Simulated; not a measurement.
# AlCo2Si2 (P-3m1): further runs

Runs on AlCo2Si2. Level: PBEsol. Tasks: single point.

Program: an electronic-structure code. These are calculated values, not measurements. Logs are shortened: lines on timing, memory, paths and dates and some standing lists are left out, and cuts for length are marked.

## 1. The crystal as given

The structure is trigonal, space group P-3m1 (No. 164). The conventional cell has a = 3.889 Å, b = 3.889 Å, c = 4.588 Å, α = 90.00°, β = 90.00°, γ = 120.00°. Co (site symmetry 3m) is surrounded by 5 Si at 2.25 to 2.40 Å and 3 Al at 2.37 Å. Si (site symmetry 3m) has 5 Co at 2.25 to 2.40 Å as nearest neighbours. Al (site symmetry -3m) has 6 Co at 2.37 Å as nearest neighbours.

The cell comes from a database or a generator and needn't be the stable form of this composition.

## 2. Single point, PBEsol, collinear spin, ferromagnetic start

File input.yaml:

```yaml
crystal:
  lattice:
    - [3.8893973413, 0.0, 0.0]
    - [-1.9446986706, 3.3683169029, 0.0]
    - [0.0, 0.0, 4.58775416]
  atoms:
    - { symbol: Co, position: [0.3333333333, 0.6666666667, 0.83789294], spin: 3.5 }
    - { symbol: Co, position: [0.6666666667, 0.3333333333, 0.16210706], spin: 3.5 }
    - { symbol: Si, position: [0.6666666667, 0.3333333333, 0.65192948] }
    - { symbol: Si, position: [0.3333333333, 0.6666666667, 0.34807052] }
    - { symbol: Al, position: [0.0, 0.0, 0.0] }
hamiltonian:
  xc: pbesol
  pseudopotentials: { kind: paw }
magnetization:
  spin_polarized: true
kpoints:
  mp_grid: { grid: [8, 8, 6] }
scf:
  occupations: { method: fermi_dirac, width: 0.05 }
output:
  forces: true
  stress: true
  eigenvalues: true
  write_density: true
  write_potential: true
  elf: true
  volumetric_format: npy
```

Potentials or basis: built-in PAW.

Started as:

```bash
$ dft run input.yaml --threads 2 --pin off --max-ram 5632MiB --backend cpu --events-out ev --progress --plain --runs-dir out
```

Standard output:

```text
Warning: where an SCF of this run starts from atoms to list the orders of its open shells, Co (sites 0, 1, from 0) starts with 3.00 μB on its 3d shell, in the place of the 3.50 μB that the deck gives it: its open shells can hold no more by Hund's first rule. To start from spheres of the given moment, type scf.initial_density.shell_occupations: []
Warning: RAYON_NUM_THREADS=2 ignored (pool sized by the plan → 2); use --threads N
Engine: dft, aarch64-unknown-linux-gnu
Pseudopotentials: kind: paw
Pseudopotential: Co, paw, valence charge 17, recommended cutoff 420 eV (normal), Co.paw
Pseudopotential: Si, paw, valence charge 4, recommended cutoff 420 eV (normal), Si.paw
Pseudopotential: Al, paw, valence charge 3, recommended cutoff 420 eV (normal), Al.paw
Functional definition: PBEsol
  exchange = pbesol_x
  correlation = pbesol_c
Crystal: 5 atoms, lattice volume = 60.103 Å³
Basis set: ecut = 420 eV, 1179 PW (Γ), exchange–correlation on 54×54×64 points (8 copies of the dense FFT grid, shifted against one another)
Bands: 32, of which v1, the nominal top of the filled ones, is band 23 counted from 1 (22 counted from 0)
Symmetry: 12 space group operations
Space group: P-3m1 (ITA 164), of the structure as read, at distance tolerance 3.9e-5 Å
Magnetic group: BNS 164.85 (UNI 1315), of the structure as read, at distance tolerance 3.9e-5 Å
k-points: 50 of 384
Non-local potential: Co, projectors of the file, l = 0: 3, l = 1: 2, l = 2: 3, l = 3: 1
Non-local potential: Si, projectors of the file, l = 0: 2, l = 1: 2, l = 2: 2
Non-local potential: Al, projectors of the file, l = 0: 2, l = 1: 2, l = 2: 1
PAW form: soft (Blöchl's): semilocal exchange-correlation on the pseudo side does not see the compensation charge
PAW frozen core: Co, regenerated for the run's functional, and the local potential with it (the file was generated under x = pbe(κ = 0.804, μ = 0.2195149727645171), c = pbe(β = 0.06672455060314922))
PAW frozen core: Si, regenerated for the run's functional, and the local potential with it (the file was generated under x = pbe(κ = 0.804, μ = 0.2195149727645171), c = pbe(β = 0.06672455060314922))
PAW frozen core: Al, regenerated for the run's functional, and the local potential with it (the file was generated under x = pbe(κ = 0.804, μ = 0.2195149727645171), c = pbe(β = 0.06672455060314922))
PAW one-centre angular grid: Co, 590 points (default); XC on 64 Gauss nodes
PAW one-centre angular grid: Si, 110 points (default); XC on 64 Gauss nodes
PAW one-centre angular grid: Al, 110 points (default); XC on 64 Gauss nodes
Initial density: superposition of atomic densities (chi_scale 0.1, normalization cell)
Starting moments: Σ|m| = 7 μB on 2 of 5 sites
Initial wavefunctions: pseudopotential atomic-orbital guess
Functional: x = pbesol(κ = 0.804, μ = 0.12345679012345678), c = pbesol(β = 0.046)
SCF iter   1: F=—  HF=-11956.159750 eV  |F-HF|=—  |Δ(HF+E_count)|=         —  Δρ=2.55e-1 (↑2.55e-1 ↓1.75e-1)  dr2=3.50e0  dr2_m=2.51e1  M=0.556 μB ∫|m|=1.019 μB  β_m=0.30  ethr=3.10e-3  ⟨swp⟩=7.2  Hψ=14858  notcnv=0
Mixer restart at iter 1: flushing history
preconditioner: auto → Kerker (q_TF=auto, 2.600 Å⁻¹)  [metal: Δε(μ)=0.008 eV  Ē_g=8.573 eV  σ=0.050 eV  W_gap=0.04  n_scr=20 (ndim 8)  ℏωp=25.8 eV  f_vac=0.000  D(μ)=2.55/eV (n_scr^D=22)]
spin=Collinear: Kerker preconditioning applied to the charge; magnetization (m = ρ↑ − ρ↓) channel mixes plain (no charge-response kernel on spin).
SCF iter   2: F=—  HF=-11954.063605 eV  |F-HF|=—  |Δ(HF+E_count)|=    2.10e0  Δρ=1.71e-1 (↑1.49e-1 ↓1.71e-1)  dr2=1.96e0  dr2_m=1.39e1  M=0.406 μB ∫|m|=0.779 μB  β_m=0.65  ethr=3.10e-3  ⟨swp⟩=2.2  Hψ=5857  notcnv=0  defer=318
SCF iter   3: F=—  HF=-11959.537160 eV  |F-HF|=—  |Δ(HF+E_count)|=    5.47e0  Δρ=1.18e-1 (↑1.18e-1 ↓5.14e-2)  dr2=7.46e0  dr2_m=7.01e-1  M=0.047 μB ∫|m|=0.216 μB  β_m=0.55  ethr=3.10e-3  ⟨swp⟩=3.4  Hψ=7686  notcnv=0  defer=308
SCF iter   4: F=—  HF=-11956.769830 eV  |F-HF|=—  |Δ(HF+E_count)|=    2.77e0  Δρ=1.49e-2 (↑1.37e-2 ↓1.49e-2)  dr2=8.26e-1  dr2_m=2.15e-3  M=-0.004 μB ∫|m|=0.054 μB  β_m=0.66  ethr=3.10e-3  ⟨swp⟩=3.0  Hψ=7246  notcnv=0  defer=323
SCF iter   5: F=—  HF=-11956.569492 eV  |F-HF|=—  |Δ(HF+E_count)|=   2.00e-1  Δρ=1.07e-2 (↑1.07e-2 ↓1.01e-2)  dr2=1.34e-1  dr2_m=8.07e-5  M=-0.000 μB ∫|m|=0.010 μB  β_m=0.83  ethr=1.84e-3  ⟨swp⟩=2.0  Hψ=4668  notcnv=0  defer=330
SCF iter   6: F=—  HF=-11956.605177 eV  |F-HF|=—  |Δ(HF+E_count)|=   3.57e-2  Δρ=9.62e-3 (↑9.62e-3 ↓9.09e-3)  dr2=1.25e-1  dr2_m=4.02e-5  M=-0.000 μB ∫|m|=0.004 μB  β_m=0.92  ethr=2.99e-4  ⟨swp⟩=2.0  Hψ=3864  notcnv=0  defer=328
SCF iter   7: F=—  HF=-11956.601319 eV  |F-HF|=—  |Δ(HF+E_count)|=   3.86e-3  Δρ=4.82e-4 (↑4.57e-4 ↓4.82e-4)  dr2=1.08e-3  dr2_m=1.19e-5  M=0.000 μB ∫|m|=0.001 μB  β_m=0.96  ethr=2.78e-4  ⟨swp⟩=2.0  Hψ=4692  notcnv=0  defer=328
SCF iter   8: F=—  HF=-11956.601290 eV  |F-HF|=—  |Δ(HF+E_count)|=   2.86e-5  Δρ=3.69e-4 (↑2.67e-4 ↓3.69e-4)  dr2=2.33e-4  dr2_m=2.10e-6  M=-0.000 μB ∫|m|=0.000 μB  β_m=0.98  ethr=2.40e-6  ⟨swp⟩=2.3  Hψ=5055  notcnv=0  defer=328
SCF iter   9: F=—  HF=-11956.601276 eV  |F-HF|=—  |Δ(HF+E_count)|=   1.49e-5  Δρ=5.55e-5 (↑5.55e-5 ↓5.50e-5)  dr2=1.02e-5  dr2_m=6.05e-9  M=0.000 μB ∫|m|=0.000 μB  β_m=0.99  ethr=5.18e-7  ⟨swp⟩=2.1  Hψ=4334  notcnv=0  defer=328
SCF iter  10: F=—  HF=-11956.601281 eV  |F-HF|=—  |Δ(HF+E_count)|=   5.24e-6  Δρ=5.42e-5 (↑5.42e-5 ↓4.96e-5)  dr2=4.76e-6  dr2_m=3.12e-9  M=-0.000 μB ∫|m|=0.000 μB  β_m=0.99  ethr=2.27e-8  ⟨swp⟩=1.6  Hψ=3692  notcnv=0  defer=328
SCF iter  11: F=—  HF=-11956.601280 eV  |F-HF|=—  |Δ(HF+E_count)|=   4.42e-7  Δρ=6.56e-6 (↑5.56e-6 ↓6.56e-6)  dr2=9.24e-8  dr2_m=1.53e-10  M=0.000 μB ∫|m|=0.000 μB  β_m=1.00  ethr=1.06e-8  ⟨swp⟩=2.0  Hψ=3890  notcnv=0  defer=328
SCF iter  12: F=—  HF=-11956.601280 eV  |F-HF|=—  |Δ(HF+E_count)|=   1.67e-8  Δρ=4.35e-6 (↑4.35e-6 ↓4.11e-6)  dr2=3.39e-8  dr2_m=9.24e-12  M=0.000 μB ∫|m|=0.000 μB  β_m=1.00  ethr=2.05e-10  ⟨swp⟩=2.3  Hψ=4359  notcnv=0  defer=328
SCF iter  13: F=-11956.601280 eV  HF=-11956.601280 eV  |F-HF|=4.91e-10  |Δ(HF+E_count)|=   2.12e-9  Δρ=5.32e-7 (↑5.32e-7 ↓4.67e-7)  dr2=4.84e-10  dr2_m=7.21e-13  M=0.000 μB ∫|m|=0.000 μB  ethr=7.53e-11  ⟨swp⟩=12.0  Hψ=20362  notcnv=0
SCF 1 converged in 13 iterations: F = -11956.601280 eV  dr2 = 4.84e-10
WARN: the starting moments were not kept: the SCF closed with an absolute magnetisation of 6.8e-7 μB, where they sum to 7 μB in size (2 sites). That is at most 0.1 of that sum. Measured as dr2_m measures the in/out step, that magnetisation stands 2.8e-13 eV from none, at or under the dr2_threshold of 1.0e-7 eV: it is no larger than a step whose dr2_m would equal this threshold. The system may hold no moment; this SCF shows only that its start led to no more than that. To try another start: raise the starting moments (crystal.atoms[].spin, magnetization.per_species, magnetization.initial_magnetization, or on a non-collinear deck that types none of these the spinor_matrix: blocks that start its atoms; where the total moment is fixed, keep their sum and leave initial_magnetization as it is; typed ones take the place of any that the run laid by itself, positive ones on a crystal's lanthanoids without a Hubbard term where scf.initial_density.shell_occupations: [] is typed) or, if the notice of its spin-set hold's release reads "site moments contracting" or "site moments show no strong build", lengthen the hold (scf.mixing.spin_hold: { on: { confirm: 4 } }). Each may lead to a state that holds a moment. A second SCF, from the converged charge density, with the starting moments and any scf.initial_density.shell_occupations laid on it anew, would have followed, and was not run: the deck does not ask for one (magnetization.retry_lost_moments is false, the default). To let it run, set magnetization.retry_lost_moments: true and run the deck again, where that key's refused combinations let it; where memory then withholds it, that run's warning says so.
SCF converged after 13 iterations
Magnetization: 0.0000 μB (22.5000 up, 22.5000 down)
Absolute magnetization: 0.0000 μB (∫|ρ↑−ρ↓|, with the PAW one-centre terms)
Spin contamination: 0.0000 ħ² per cell (⟨S²⟩ above its minimum at these occupations)
Per-site moments (μB) at R_I (Å): [(1.8824488278707717e-7, 0.9269637485692105), (1.8824488287173094e-7, 0.9269637485692103), (-2.2643255527526907e-8, 0.9269637485692103), (-2.2643255791741113e-8, 0.9269637485692105), (-2.539961174422735e-8, 0.9757670859863464)]
Free energy (F): -11956.601280 eV
Harris-Foulkes:  -11956.601280 eV  (|F-HF|=4.91e-10)
Internal energy: -11956.591714 eV  (E = F + TS)
E sigma→0 (E₀):  -11956.596497 eV
Entropy (-TS):   -0.009566 eV (-1.913 meV/atom)
Fermi energy:    13.859257 eV
--- Per-component energies (eV) ---
  E_band       = -557.349506
  E_kinetic    = 1035.105964
  E_local      = -8097.430558  (includes V_loc(G=0)·N_el)
  E_nonlocal   = 973.442535
  E_hartree    = 3534.057951
  E_xc         = -472.659972
  E_vxc        = -543.081610  (∫ρ·V_xc dr)
  E_paw        = -4423.179670  (= ΣΔE_a)
  E_vpaw       = -993.504405  (= ΣTr[D̂ρ^β])
  E_aug_tail   = 0.000132  (compensation charges beyond the density's cutoff)
  E_ewald      = -4506.387194
  E_core_change = 0.459099  (= ΣΔE_core)
  E_smearing   = -0.009566  (= −TS)
  E_closure    = -0.000000  (closes the sum)
  Σ components = -11956.601280   (vs F -11956.601280, Δ=0.00e0)
--- Forces (eV/Å), atoms counted from 1 ---
  atom   1  Co     0.00000000     0.00000000     0.03360635
  atom   2  Co    -0.00000000     0.00000000    -0.03360635
  atom   3  Si     0.00000000     0.00000000     0.01634990
  atom   4  Si    -0.00000000     0.00000000    -0.01634990
  atom   5  Al    -0.00000000    -0.00000000     0.00000000
  max |Σ_I F_I| component: 1.85e-17 eV/Å
--- Stress (GPa, compression-positive) ---
        0.269459      -0.000000      -0.000000
       -0.000000       0.269459       0.000000
       -0.000000       0.000000       0.061820
  P = ⅓ Tr σ = 0.2002 GPa (2.002 kbar)
--- Band table (eV; the first three rows and the last of 100) ---
  k-point 0 ↑: bands = ["-80.5812", "-80.5707", "-44.1490", "-44.1187", "-44.0123", "-44.0123", "-43.9765", "-43.9765", "1.0501", "6.5675", "7.6403", "9.9730", "9.9730", "10.5837", "10.5837", "11.2859", "11.2859", "12.2406", "12.6446", "12.6446", "12.7184", "14.5429", "14.5429", "16.7857", "17.0771", "17.0771", "17.6247", "19.4390", "19.4624", "19.4624", "21.0011", "21.0011"]
  k-point 1 ↑: bands = ["-80.5812", "-80.5707", "-44.1489", "-44.1191", "-44.0123", "-44.0123", "-43.9766", "-43.9766", "1.2463", "5.5319", "8.3689", "9.8324", "9.8324", "10.5835", "10.5835", "11.4760", "11.4760", "12.0160", "12.7015", "12.7015", "13.6509", "14.6609", "14.6609", "16.2766", "17.1107", "17.1107", "17.7270", "18.6905", "18.6905", "19.4779", "20.0744", "20.0744"]
  k-point 2 ↑: bands = ["-80.5812", "-80.5707", "-44.1486", "-44.1199", "-44.0122", "-44.0122", "-43.9766", "-43.9766", "1.8188", "4.1160", "9.0573", "9.6341", "9.6341", "10.5312", "10.5312", "11.8874", "11.9137", "11.9137", "12.6894", "12.6894", "15.0960", "15.0960", "15.4765", "15.6067", "17.1477", "17.1477", "17.5210", "17.5210", "17.7076", "19.0026", "19.0026", "19.5216"]
  k-point 49 ↓: bands = ["-80.5766", "-80.5751", "-44.1395", "-44.1359", "-44.0185", "-43.9951", "-43.9884", "-43.9718", "5.1010", "5.5279", "7.0698", "7.1049", "8.1776", "8.1988", "10.8592", "11.1259", "11.5821", "12.1720", "12.3242", "12.5532", "12.6744", "12.9249", "13.0679", "14.4258", "18.2464", "19.3381", "19.8691", "20.8824", "20.9238", "21.4896", "22.1680", "22.5333"]
```

Run time: 9.1 s. Hardware: 2 threads of Arm Neoverse V2, shared host; peak memory 0.44 GiB.

Results:

| Quantity | Value |
| --- | --- |
| Free energy | -11956.6013 eV |
| Pressure | 0.2 GPa |
| Largest force | 0.034 eV/Å |
| Band gap on the k mesh | none (metal or under the smearing width) |
| Net moment | 0.00 μB per cell |
| Absolute moment | 0.00 μB per cell |

Forces in eV/Å, atoms in the order of the input:
```
Co   0.000  0.000  0.034
Co   0.000  0.000 -0.034
Si   0.000  0.000  0.016
Si   0.000  0.000 -0.016
Al   0.000  0.000  0.000
```

Caveat: the starting moments collapsed, and a magnetic state may lie lower; the PAW data sets come from PBE, with cores solved anew for the run's functional, which leaves a small shift of forces and pressure; the starting moments weren't kept.

## 3. Single point, PBEsol, non-collinear spin, random start

File input.yaml:

```yaml
crystal:
  lattice:
    - [3.8893973413, 0.0, 0.0]
    - [-1.9446986706, 3.3683169029, 0.0]
    - [0.0, 0.0, 4.58775416]
  atoms:
    - { symbol: Co, position: [0.3333333333, 0.6666666667, 0.83789294], spin: 1.29, spin_axis: [0.435, -1.006, 0.68] }
    - { symbol: Co, position: [0.6666666667, 0.3333333333, 0.16210706], spin: 2.39, spin_axis: [-2.247, -0.814, 0.014] }
    - { symbol: Si, position: [0.6666666667, 0.3333333333, 0.65192948] }
    - { symbol: Si, position: [0.3333333333, 0.6666666667, 0.34807052] }
    - { symbol: Al, position: [0.0, 0.0, 0.0] }
hamiltonian:
  xc: pbesol
  pseudopotentials: { kind: paw }
magnetization:
  noncollinear: true
  spin_orbit: false
kpoints:
  mp_grid: { grid: [6, 6, 4] }
scf:
  occupations: { method: fermi_dirac, width: 0.05 }
output:
  forces: true
  stress: true
  eigenvalues: true
```

Potentials or basis: built-in PAW.

Started as:

```bash
$ dft run input.yaml --threads 2 --pin off --max-ram 5632MiB --backend cpu --events-out ev --progress --plain --runs-dir out
```

Wall time 21 s (2 threads of Arm Neoverse V2, shared host); peak memory 0.46 GiB.

The run converged. Its results:

```yaml
Free_energy: -11956.6090 eV
Pressure: 0.3 GPa
Largest_force: 0.008 eV/Å
Band_gap_on_the_k_mesh: none (metal or under the smearing width)
Net_moment: 0.00 μB per cell
Absolute_moment: 0.00 μB per cell
```

Forces in eV/Å, atoms in the order of the input:
```
Co   0.000  0.000  0.008
Co   0.000  0.000 -0.008
Si   0.000  0.000 -0.007
Si   0.000  0.000  0.007
Al   0.000  0.000  0.000
```

Stress tensor (GPa, compression positive):
```
 0.71  0.00  0.00
 0.00  0.71  0.00
 0.00  0.00 -0.57
```

Levels at points of the mesh, in eV from the Fermi level:
```csv
k point,band 43,band 44,band 45,band 46,band 47,band 48,band 49,band 50
"(0.00, 0.00, 0.00)",0.62,0.62,0.62,0.62,2.86,2.86,3.15,3.15
"(0.00, 0.00, -0.50)",1.69,1.69,1.69,1.69,2.65,2.65,2.65,2.65
"(0.00, -0.50, 0.00)",-1.31,-1.31,-0.98,-0.98,1.53,1.53,1.74,1.74
"(0.00, -0.50, -0.50)",-0.61,-0.61,-0.60,-0.60,1.19,1.19,1.50,1.50
```

Moments on the atoms (μB; x, y, z):
```
Co  0.00 0.00 0.00
Co  0.00 0.00 0.00
Si  0.00 0.00 0.00
Si  0.00 0.00 0.00
Al  0.00 0.00 0.00
```

Caveat: the starting moments collapsed, and a magnetic state may lie lower; the PAW data sets come from PBE, with cores solved anew for the run's functional, which leaves a small shift of forces and pressure; the starting moments weren't kept.
